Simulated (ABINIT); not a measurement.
The system is TiNbC2.

```xyz
4
Lattice="1.5652 0.9037 5.0967 -1.5652 0.9037 5.0967 0.0000 -1.8074 5.0967" Properties=species:S:1:pos:R:3 pbc="T T T"
Nb    0.0000    0.0000    0.0000
Ti    0.0000    0.0000    7.6450
C     0.0000    0.0000    3.7853
C     0.0000    0.0000   11.5047
```

The cell comes from a database or a generator and needn't be the stable form of this composition.

Base run:

```yaml
Program: ABINIT 10.8.3 (patched build)
Functional: PBEsol
Potentials_or_basis: PseudoDojo NC SR PBEsol v0.4.1 standard
Cutoff: 1143 eV
k_mesh: 10 × 10 × 10
Occupations: fermi-dirac, width 0.05 eV
Spin: no spin polarisation
```

Its results: band gap on the k mesh none (metal or under the smearing width); pressure -8.8 GPa; largest force 0.195 eV/Å.

The run is repeated on the same cell with these changes: functional from PBEsol to LDA; potentials or basis from PseudoDojo NC SR PBEsol v0.4.1 standard to JTH PAW LDA v2.0; cutoff from 1143 eV to 517 eV. What comes out?

Band gap on the k mesh none (metal or under the smearing width); pressure -14.2 GPa; largest force 0.250 eV/Å.

Not every run made on this cell is shown here.

Wall times with 4 atoms in the input: LDA band structure, 75 s; PBEsol band structure, 4.1 min. They ran on 4 MPI ranks of Arm Neoverse V2. Launch command: `mpirun --bind-to none -np 4 abinit run.abi > log 2>&1`. The times give a sense of scale, and aren't a controlled comparison. The hosts were shared, so the times are rough.
